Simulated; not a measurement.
Debugging a charge-density difference against the sublattices of Rb3Pt, space group Pm-3m (unnamed code through its Python package).

Interactive session:
```pycon
>>> import dft as az
>>> import numpy as np
>>> XC = "pbe"
>>> DISPERSION = "D3(BJ)"
>>> SMEARING = "cold"
>>> SMEARING_WIDTH = 1.0
>>> MAX_ITERATIONS = 65
>>> CUTOFF = 460
>>> KMESH = (4, 4, 4)
>>> VECTORS = np.array([
...     [5.49879, 0.0, 0.0],
...     [0.0, 5.49879, 0.0],
...     [0.0, 0.0, 5.49879],
... ])
>>> SITES = [
...     ("Rb", [0.0, 0.0, 0.5]),
...     ("Rb", [0.0, 0.5, 0.0]),
...     ("Rb", [0.5, 0.0, 0.0]),
...     ("Pt", [0.5, 0.5, 0.5]),
... ]
>>> def build(cell):
...     crystal = az.Crystal(lattice=az.Lattice.of(cell))
...     for symbol, position in SITES:
...         crystal = crystal.atom(symbol, position)
...     return crystal
...
>>> # one cutoff and one grid for all runs, so that the fields can be subtracted
>>> def solve(crystal):
...     return (
...         crystal.calculation()
...         .functional(XC, dispersion=DISPERSION)
...         .occupations(SMEARING, width=SMEARING_WIDTH)  # the run then minimises F = E - TS
...         .scf(max_iterations=MAX_ITERATIONS)
...         .basis(CUTOFF, grid_basis="typed")  # cutoff of the orbital basis
...         .kpoints(*KMESH)
...         .density()
...         .run(threads=1)
...     )
...
>>> whole = solve(build(VECTORS))
>>> difference = whole.density().channels[0].density_e_per_ang3.copy()
>>> binding = whole.report["free_energy_ev"]
>>> for element in ["Rb", "Pt"]:
...     part = az.Crystal(lattice=az.Lattice.of(VECTORS))
...     for symbol, position in SITES:
...         if symbol == element:
...             part = part.atom(symbol, position)
...     alone = solve(part)
...     difference -= alone.density().channels[0].density_e_per_ang3
...     binding -= alone.report["free_energy_ev"]
...     print(f"{element} sublattice: {alone.report['n_electrons']:g} electrons, {alone.report['n_iterations']} iterations")
...
Rb sublattice: 27 electrons, 7 iterations
Pt sublattice: 18 electrons, 9 iterations
>>> voxel = abs(np.linalg.det(VECTORS)) / difference.size
>>> print(f"energy of the crystal less its unpolarised sublattices: {binding / len(SITES):.4f} eV/atom")
energy of the crystal less its unpolarised sublattices: -1.4678 eV/atom
>>> print(f"net charge of the difference {difference.sum() * voxel:.5f} e, charge rearranged {0.5 * np.abs(difference).sum() * voxel:.3f} e")
net charge of the difference -0.00000 e, charge rearranged 0.621 e
>>> print(f"extremes {difference.min():.4f} and {difference.max():.4f} e/A^3")
extremes -0.0639 and 0.0898 e/A^3
>>> for (symbol, position) in SITES:
...     index = tuple(int(round(p * n)) % n for p, n in zip(position, difference.shape))
...     print(f"  change of the pseudo-density at the grid point nearest {symbol}: {difference[index]:+.4f} e/A^3")
...
  change of the pseudo-density at the grid point nearest Rb: -0.0142 e/A^3
  change of the pseudo-density at the grid point nearest Rb: -0.0142 e/A^3
  change of the pseudo-density at the grid point nearest Rb: -0.0142 e/A^3
  change of the pseudo-density at the grid point nearest Pt: +0.0898 e/A^3
```

The session ran to its end, but the result can't be trusted. Why?

The fault: the smearing width is far too large. Mended:

```diff
--- before
+++ after
@@
 DISPERSION = "D3(BJ)"
-SMEARING = "cold"
-SMEARING_WIDTH = 1.0
+SMEARING_WIDTH = 0.15
 MAX_ITERATIONS = 65
@@
         .functional(XC, dispersion=DISPERSION)
-        .occupations(SMEARING, width=SMEARING_WIDTH)  # the run then minimises F = E - TS
+        .occupations(az.OccupationsMethod.COLD, width=SMEARING_WIDTH)  # the run then minimises F = E - TS
         .scf(max_iterations=MAX_ITERATIONS)
```

Interactive session:
```pycon
[earlier lines as before]
>>> SMEARING_WIDTH = 0.15
>>> MAX_ITERATIONS = 65
>>> CUTOFF = 460
>>> KMESH = (4, 4, 4)
>>> VECTORS = np.array([
...     [5.49879, 0.0, 0.0],
...     [0.0, 5.49879, 0.0],
...     [0.0, 0.0, 5.49879],
... ])
>>> SITES = [
...     ("Rb", [0.0, 0.0, 0.5]),
...     ("Rb", [0.0, 0.5, 0.0]),
...     ("Rb", [0.5, 0.0, 0.0]),
...     ("Pt", [0.5, 0.5, 0.5]),
... ]
>>> def build(cell):
...     crystal = az.Crystal(lattice=az.Lattice.of(cell))
...     for symbol, position in SITES:
...         crystal = crystal.atom(symbol, position)
...     return crystal
...
>>> # one cutoff and one grid for all runs, so that the fields can be subtracted
>>> def solve(crystal):
...     return (
...         crystal.calculation()
...         .functional(XC, dispersion=DISPERSION)
...         .occupations(az.OccupationsMethod.COLD, width=SMEARING_WIDTH)  # the run then minimises F = E - TS
...         .scf(max_iterations=MAX_ITERATIONS)
...         .basis(CUTOFF, grid_basis="typed")  # cutoff of the orbital basis
...         .kpoints(*KMESH)
...         .density()
...         .run(threads=1)
...     )
...
>>> whole = solve(build(VECTORS))
>>> difference = whole.density().channels[0].density_e_per_ang3.copy()
>>> binding = whole.report["free_energy_ev"]
>>> for element in ["Rb", "Pt"]:
...     part = az.Crystal(lattice=az.Lattice.of(VECTORS))
...     for symbol, position in SITES:
...         if symbol == element:
...             part = part.atom(symbol, position)
...     alone = solve(part)
...     difference -= alone.density().channels[0].density_e_per_ang3
...     binding -= alone.report["free_energy_ev"]
...     print(f"{element} sublattice: {alone.report['n_electrons']:g} electrons, {alone.report['n_iterations']} iterations")
...
Rb sublattice: 27 electrons, 7 iterations
Pt sublattice: 18 electrons, 8 iterations
>>> voxel = abs(np.linalg.det(VECTORS)) / difference.size
>>> print(f"energy of the crystal less its unpolarised sublattices: {binding / len(SITES):.4f} eV/atom")
energy of the crystal less its unpolarised sublattices: -1.6948 eV/atom
>>> print(f"net charge of the difference {difference.sum() * voxel:.5f} e, charge rearranged {0.5 * np.abs(difference).sum() * voxel:.3f} e")
net charge of the difference -0.00000 e, charge rearranged 0.640 e
>>> print(f"extremes {difference.min():.4f} and {difference.max():.4f} e/A^3")
extremes -0.1123 and 0.2290 e/A^3
>>> for (symbol, position) in SITES:
...     index = tuple(int(round(p * n)) % n for p, n in zip(position, difference.shape))
...     print(f"  change of the pseudo-density at the grid point nearest {symbol}: {difference[index]:+.4f} e/A^3")
...
  change of the pseudo-density at the grid point nearest Rb: -0.0127 e/A^3
  change of the pseudo-density at the grid point nearest Rb: -0.0127 e/A^3
  change of the pseudo-density at the grid point nearest Rb: -0.0127 e/A^3
  change of the pseudo-density at the grid point nearest Pt: +0.2290 e/A^3
```

What to keep in mind:
- No spin polarisation was allowed.
- Dispersion corrections can be off by several per cent in the lattices of metals, and by several GPa in the pressure at a fixed cell.
- The mesh is modest for a metal, so energies can be off by several to tens of meV an atom and pressures by half a GPa or more; differences at equal mesh fare better.
- Spin-orbit coupling, which matters for elements this heavy, is left out.
- The fields are valence quantities on the plane-wave grid; their values near the nuclei depend on the potentials.
- This cell is a computed structure, which may not be the phase found in nature.
- Charge moved counts every rearrangement, bonding and polarisation too, and is no transfer between atoms; the bare sublattices are artificial references. Values near the nuclei depend on the potentials.
- Hardware and time: 5.8 s on 1 thread of Arm Neoverse V2, on a shared host, peak memory 0.42 GiB.
